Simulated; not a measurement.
# GaBNH (quintet): one geometry, many settings

What do other methods and options give for GaBNH (quintet) at this geometry, and how long do they take?

Program: an electronic-structure code, Gaussian basis. Level of theory: the settings change from run to run. These are calculated values, not measurements.

24 further runs of the same task are left out: 2 for a known fault of the program, 12 that didn't finish, 10 set aside as unsound or not needed. Runs told in other sessions of the task aren't counted.

### 1 The geometry

The geometry is a PBE0/def2-TZVP stationary point (not a proven minimum) of the parent state, kept for this charge and spin. No spin-orbit coupling is included. The filled d shell of Ga may be among the frozen orbitals whatever the setting's name suggests.

4 atoms, charge 0, spin multiplicity 5.

Atoms are counted from 1 here; the program's logs count them from 0.

Bond lengths: B1–Ga2 1.954 Å, B1–H4 1.184 Å, Ga2–N3 1.793 Å. Angles: Ga2–B1–H4 151.4°, B1–Ga2–N3 171.5°.

### 2 CCSD(T) on UHF/cc-pVDZ

in.yaml

```yaml
crystal:
  periodic: [false, false, false]
  atoms:
    - {symbol: B, position_ang: [0.000015, -0.190793, 1.147052]}
    - {symbol: Ga, position_ang: [0.000028, 0.004280, -0.797193]}
    - {symbol: N, position_ang: [0.000001, -0.082369, -2.588548]}
    - {symbol: H, position_ang: [-0.000044, 0.268883, 2.238689]}
basis:
  gaussian: {orbitals: cc-pVDZ}
magnetization: {spin_polarized: true, initial_magnetization: 4}
correlation: {method: ccsd_t, electrons: valence}
scf: {lower_state_search: light}
output: {forces: true}
```

Run with:

```console
dft run in.yaml --threads 1 --pin off --events-out ev --progress --plain --max-ram 2393MiB
```

The program printed, cut to the lines that bear on the results:

```text
Functional definition: HF
  name "HF"
  cite "Fock, Z. Phys. 61, 126 (1930) doi:10.1007/BF01340294"
  parent pbe
[...]
637 factors; integrals over basis functions are off by at most 7.2e-4 eV
[...]
mean field -54497.94532734 eV, -2002.7625507457 hartree, gradient 2.9e-6 eV, S^2 6.033126; 7 other end points of the search recorded, 0 dependent functions left out
determinant -54497.94532734 eV, -2002.7625507457 hartree, with singles and doubles -54505.01919713 eV, -2003.0225106655 hartree
determinant -54496.55852708 eV, -2002.7115867762 hartree, with singles and doubles -54503.77235318 eV, -2002.9766899955 hartree
determinant -54495.43525218 eV, -2002.6703071851 hartree, with singles and doubles -54502.28095218 eV, -2002.9218820199 hartree
determinant -54495.12220040 eV, -2002.6588027443 hartree, with singles and doubles -54502.07149808 eV, -2002.9141847234 hartree
11 core orbitals not correlated: weight in the atoms' cores, before any rotation towards them, 1.000 or more for the frozen orbitals, at most 0.000 for the correlated occupied ones
reference -54497.94532734 eV, -2002.7625507457 hartree; 13, 9 occupied and 36, 40 virtual orbitals, 637 factors
second order -5.99859901 eV of doubles, -0.00000000 eV of singles
cycle   1  -7.07421995 eV  change   -3.5e-4 eV  update   1.4e-3
[...]
cycle  14  -7.07524319 eV  change    6.6e-8 eV  update   4.3e-7
perturbative correction -0.24047253 eV, -0.0088372026 hartree
[...]
Total energy: -54505.26104307 eV, -2003.0313983398 hartree
Atom 0 at     0.000015    -0.190793     1.147052 Å, force     0.000011    -0.185479    -0.868064 eV/Å
Atom 1 at     0.000028     0.004280    -0.797193 Å, force     0.000012     0.366680     4.249874 eV/Å
Atom 2 at     0.000001    -0.082369    -2.588548 Å, force    -0.000028    -0.311388    -3.752067 eV/Å
Atom 3 at    -0.000044     0.268883     2.238689 Å, force     0.000005     0.130187     0.370257 eV/Å
Dipole moment:     0.000009     0.048436    -0.246298 e Å
```

It took 31 s on 1 thread of Arm Neoverse V1, shared host; peak memory 0.27 GiB.

From the report: ⟨S²⟩ of the determinant 6.033 (pure quintet: 6.00); correlation -7.3157 eV; T1 0.015; largest double amplitude 0.07.

### 3 HF (UHF)/6-31G

Changes to in.yaml since step 2:

```diff
@@ -8,6 +8,5 @@
 basis:
-  gaussian: {orbitals: cc-pVDZ}
+  gaussian: {orbitals: 6-31G}
 magnetization: {spin_polarized: true, initial_magnetization: 4}
-correlation: {method: ccsd_t, electrons: valence}
-scf: {lower_state_search: light}
-output: {forces: true}
+hamiltonian: {xc: hf, pseudopotentials: {relativity: scalar}}
+output: {orbitals: {seedname: orbitals}}
```

Same command.

The program printed:

```text
Functional definition: HF
  name "HF"
  cite "Fock, Z. Phys. 61, 126 (1930) doi:10.1007/BF01340294"
  parent pbe
  exchange = exact_x
  correlation = 0
547 factors; integrals over basis functions are off by at most 2.5e-4 eV
mean field evaluation 1: about -54903.1184 eV, gradient 1.0e1 eV
mean field evaluation 2: about -54903.1677 eV, gradient 1.0e1 eV
mean field evaluation 4: about -54904.3643 eV, gradient 2.2e0 eV
mean field evaluation 8: about -54904.4132 eV, gradient 3.5e-1 eV
mean field evaluation 16: about -54904.4223 eV, gradient 2.1e-5 eV
mean field evaluation 32: about -54903.2178 eV, gradient 3.9e-1 eV
mean field evaluation 64: about -54904.3285 eV, gradient 8.7e-1 eV
mean field evaluation 96: about -54903.2055 eV, gradient 5.0e-1 eV
mean field evaluation 128: about -54902.6604 eV, gradient 4.6e0 eV
mean field -54904.42231175 eV, -2017.7003044029 hartree, gradient 2.1e-5 eV, S^2 6.032592; 1 other end points of the search recorded, 0 dependent functions left out
reference -54904.42231175 eV, -2017.7003044029 hartree; 24, 20 occupied and 25, 29 virtual orbitals, 547 factors
Total energy: -54904.42231175 eV, -2017.7003044029 hartree
Relativity: scalar
```

It took 1.8 s on 1 thread of Arm Neoverse V1, shared host.

From the report: ⟨S²⟩ of the determinant 6.033 (pure quintet: 6.00).

### 4 BCCD/STO-3G

Changes to in.yaml since step 3:

```diff
@@ -8,5 +8,5 @@
 basis:
-  gaussian: {orbitals: 6-31G}
+  gaussian: {orbitals: STO-3G}
 magnetization: {spin_polarized: true, initial_magnetization: 4}
-hamiltonian: {xc: hf, pseudopotentials: {relativity: scalar}}
-output: {orbitals: {seedname: orbitals}}
+hamiltonian: {xc: {name: PBE0}}
+correlation: {method: bccd, electrons: all}
```

Same command.

The program printed, cut to the lines that bear on the results:

```text
Functional definition: PBE0
  name "PBE0"
  cite "Adamo & Barone, J. Chem. Phys. 110, 6158 (1999) doi:10.1063/1.478522"
  cite "Perdew, Burke & Ernzerhof, Phys. Rev. Lett. 77, 3865 (1996) doi:10.1103/PhysRevLett.77.3865"
  parent pbe
[...]
321 factors; integrals over basis functions are off by at most 3.8e-5 eV
[...]
mean field -53902.71627492 eV, -1980.8882865298 hartree, gradient 2.8e-8 eV, S^2 6.058734; 8 other end points of the search recorded, 0 dependent functions left out
reference -53861.37582383 eV, -1979.3690529740 hartree; 24, 20 occupied and 5, 9 virtual orbitals, 321 factors
second order -4.48586357 eV of doubles, -0.92989697 eV of singles
cycle   1  -4.74459349 eV  change   -7.9e-1 eV  update   1.3e-1
[...]
cycle  92  -6.77025725 eV  change    9.7e-6 eV  update   7.7e-6
WARN: these amplitudes may be one of several solutions (largest doubles amplitude 0.14, level shift 7.33 eV)
Total energy: -53868.14608108 eV, -1979.6178553389 hartree
```

Wall time 31 s (1 thread of Arm Neoverse V1, shared host).

From the report: ⟨S²⟩ of the determinant 6.059 (pure quintet: 6.00); correlation -6.7703 eV; largest double amplitude 0.14. The report flags that the cluster equations may have other roots.

### 5 NEVPT4(SD)(8,8)/STO-3G

in.yaml

```yaml
crystal:
  periodic: [false, false, false]
  atoms:
    - {symbol: B, position_ang: [0.000015, -0.190793, 1.147052]}
    - {symbol: Ga, position_ang: [0.000028, 0.004280, -0.797193]}
    - {symbol: N, position_ang: [0.000001, -0.082369, -2.588548]}
    - {symbol: H, position_ang: [-0.000044, 0.268883, 2.238689]}
basis:
  gaussian: {orbitals: STO-3G, point_charges: [{charge: 0.50, position_ang: [3.531, -0.669, -0.599]}]}
magnetization: {spin_polarized: false, initial_magnetization: 4}
correlation: {method: fic_nevpt4_sd, electrons: outside_noble_gas, active_space: {window: {electrons: 8, orbitals: 8}}}
```

Same command.

The program printed, cut to the lines that bear on the results:

```text
Functional definition: HF
  name "HF"
  cite "Fock, Z. Phys. 61, 126 (1930) doi:10.1007/BF01340294"
  parent pbe
[...]
321 factors; integrals over basis functions are off by at most 3.8e-5 eV
[...]
mean field -53864.23876984 eV, -1979.4742642994 hartree, gradient 1.7e-6 eV, S^2 6.000000; 20 other end points of the search recorded, 0 dependent functions left out
reference -53864.23876984 eV, -1979.4742642994 hartree; 24, 20 occupied and 5, 9 virtual orbitals, 321 factors
state -53866.35020697 eV, -1979.5518581827 hartree
state -53866.35020697 eV, -1979.5518581827 hartree; corrected -53868.00017232 eV, -1979.6124932910 hartree
Total energy: -53868.00017232 eV, -1979.6124932910 hartree
```

Run time: 12 s. Hardware: 1 thread of Arm Neoverse V1, shared host; peak memory 0.25 GiB.

From the report: 784 determinants; active occupations 1.91, 1.72, 1.09, 1.00, 1.00, 0.91, 0.28, 0.09.

### 6 CCSD on UHF/def2-SVP

in.yaml

```yaml
crystal:
  periodic: [false, false, false]
  atoms:
    - {symbol: B, position_ang: [0.000015, -0.190793, 1.147052]}
    - {symbol: Ga, position_ang: [0.000028, 0.004280, -0.797193]}
    - {symbol: N, position_ang: [0.000001, -0.082369, -2.588548]}
    - {symbol: H, position_ang: [-0.000044, 0.268883, 2.238689]}
basis:
  gaussian: {orbitals: def2-SVP}
magnetization: {spin_polarized: true, initial_magnetization: 4}
correlation: {method: ccsd, electrons: outside_noble_gas}
output: {forces: true}
```

Same command.

The program printed, cut to the lines that bear on the results:

```text
Functional definition: HF
  name "HF"
  cite "Fock, Z. Phys. 61, 126 (1930) doi:10.1007/BF01340294"
  parent pbe
[...]
656 factors; integrals over basis functions are off by at most 9.7e-4 eV
[...]
mean field -54490.07843345 eV, -2002.4734477277 hartree, gradient 2.7e-6 eV, S^2 6.033389; 7 other end points of the search recorded, 0 dependent functions left out
determinant -54490.07843345 eV, -2002.4734477277 hartree, with singles and doubles -54496.51096142 eV, -2002.7098387704 hartree
determinant -54488.75078801 eV, -2002.4246576574 hartree, with singles and doubles -54495.33547389 eV, -2002.6666404003 hartree
determinant -54487.60705524 eV, -2002.3826262535 hartree, with singles and doubles -54493.84355340 eV, -2002.6118133337 hartree
determinant -54487.16006638 eV, -2002.3661997159 hartree, with singles and doubles -54493.38308864 eV, -2002.5948915659 hartree
16 core orbitals not correlated: weight in the atoms' cores, before any rotation towards them, 0.842 or more for the frozen orbitals, at most 0.154 for the correlated occupied ones
reference -54490.07843345 eV, -2002.4734477277 hartree; 8, 4 occupied and 41, 45 virtual orbitals, 656 factors
second order -5.40532089 eV of doubles, -0.00000000 eV of singles
cycle   1  -6.43308860 eV  change   -5.6e-4 eV  update   1.2e-3
[...]
cycle  14  -6.43398751 eV  change    2.1e-7 eV  update   4.2e-7
[...]
Total energy: -54496.51242097 eV, -2002.7098924077 hartree
Atom 0 at     0.000015    -0.190793     1.147052 Å, force     0.000011    -0.160153    -0.834684 eV/Å
Atom 1 at     0.000028     0.004280    -0.797193 Å, force     0.000007     0.333076     4.028722 eV/Å
Atom 2 at     0.000001    -0.082369    -2.588548 Å, force    -0.000024    -0.286301    -3.496124 eV/Å
Atom 3 at    -0.000044     0.268883     2.238689 Å, force     0.000006     0.113378     0.302085 eV/Å
Dipole moment:     0.000010     0.052467    -0.239090 e Å
```

Run time: 14 s. Hardware: 1 thread of Arm Neoverse V1, shared host.

From the report: ⟨S²⟩ of the determinant 6.033 (pure quintet: 6.00); correlation -6.4340 eV; T1 0.018; largest double amplitude 0.06.

### 7 HF (ROHF)/cc-pVDZ

Changes to in.yaml since step 6:

```diff
@@ -8,5 +8,6 @@
 basis:
-  gaussian: {orbitals: def2-SVP}
-magnetization: {spin_polarized: true, initial_magnetization: 4}
-correlation: {method: ccsd, electrons: outside_noble_gas}
-output: {forces: true}
+  gaussian: {orbitals: cc-pVDZ}
+magnetization: {spin_polarized: false, initial_magnetization: 4}
+hamiltonian: {xc: hf}
+scf: {lower_state_search: full}
+output: {forces: true, orbitals: {seedname: orbitals}}
```

The command is unchanged.

The program printed, cut to the lines that bear on the results:

```text
Functional definition: HF
  name "HF"
  cite "Fock, Z. Phys. 61, 126 (1930) doi:10.1007/BF01340294"
  parent pbe
[...]
637 factors; integrals over basis functions are off by at most 7.2e-4 eV
[...]
mean field -54497.67202658 eV, -2002.7525071280 hartree, gradient 2.1e-5 eV, S^2 6.000000; 7 other end points of the search recorded, 0 dependent functions left out
[...]
reference -54497.67202658 eV, -2002.7525071280 hartree; 24, 20 occupied and 36, 40 virtual orbitals, 637 factors
Total energy: -54497.67202658 eV, -2002.7525071280 hartree
Atom 0 at     0.000015    -0.190793     1.147052 Å, force     0.000000    -0.019342    -0.913521 eV/Å
Atom 1 at     0.000028     0.004280    -0.797193 Å, force    -0.000007     0.282770     4.075575 eV/Å
Atom 2 at     0.000001    -0.082369    -2.588548 Å, force    -0.000016    -0.268824    -3.185224 eV/Å
Atom 3 at    -0.000044     0.268883     2.238689 Å, force     0.000022     0.005396     0.023170 eV/Å
Dipole moment:     0.000011     0.063444    -0.262343 e Å
```

Run time: 6.5 s. Hardware: 1 thread of Arm Neoverse V1, shared host.

### 8 The runs in one table

Where basis and cores are those of an earlier UCCSDT(Q)/cc-pVDZ run (-54504.6899 eV), and the records show the same count of frozen orbitals and kind of state, the miss against it is given; a blank cell means that this couldn't be shown. † marks a result that the program doubts.

```tsv
level	correlated	functions	energy (eV)	from UCCSDT(Q) (meV)	time
CCSD(T) on UHF/cc-pVDZ	valence	60	-54505.2610		31 s
HF (UHF)/6-31G (relativity set)		49	-54904.4223		1.8 s
BCCD/STO-3G (on PBE0 orbitals) †	all	29	-53868.1461		31 s
NEVPT4(SD)(8,8)/STO-3G (beside a point charge)	outside noble gas	29	-53868.0002		12 s
CCSD on UHF/def2-SVP	outside noble gas	65	-54496.5124		14 s
HF (ROHF)/cc-pVDZ		60	-54497.6720	7017.8	6.5 s
```

### 9 What came out

| quantity | value |
| --- | --- |
| runs | 6 |
| quickest | HF (UHF)/6-31G (relativity set), 1.8 s |
| slowest | CCSD(T) on UHF/cc-pVDZ, 31 s |

Total energies in different bases, with other cores or another treatment of relativity can't be set against each other. «valence» and «outside noble gas» are the program's key words; the logs give how many orbitals each freezes, and for Ga to Kr the 3d shell needn't follow the word's plain sense. CCSD(T) on UHF/cc-pVDZ took 17 times as long as HF (UHF)/6-31G (relativity set); the jobs differ in more than the method. Hartree-Fock, CASSCF and CASCI lack dynamic correlation by design.
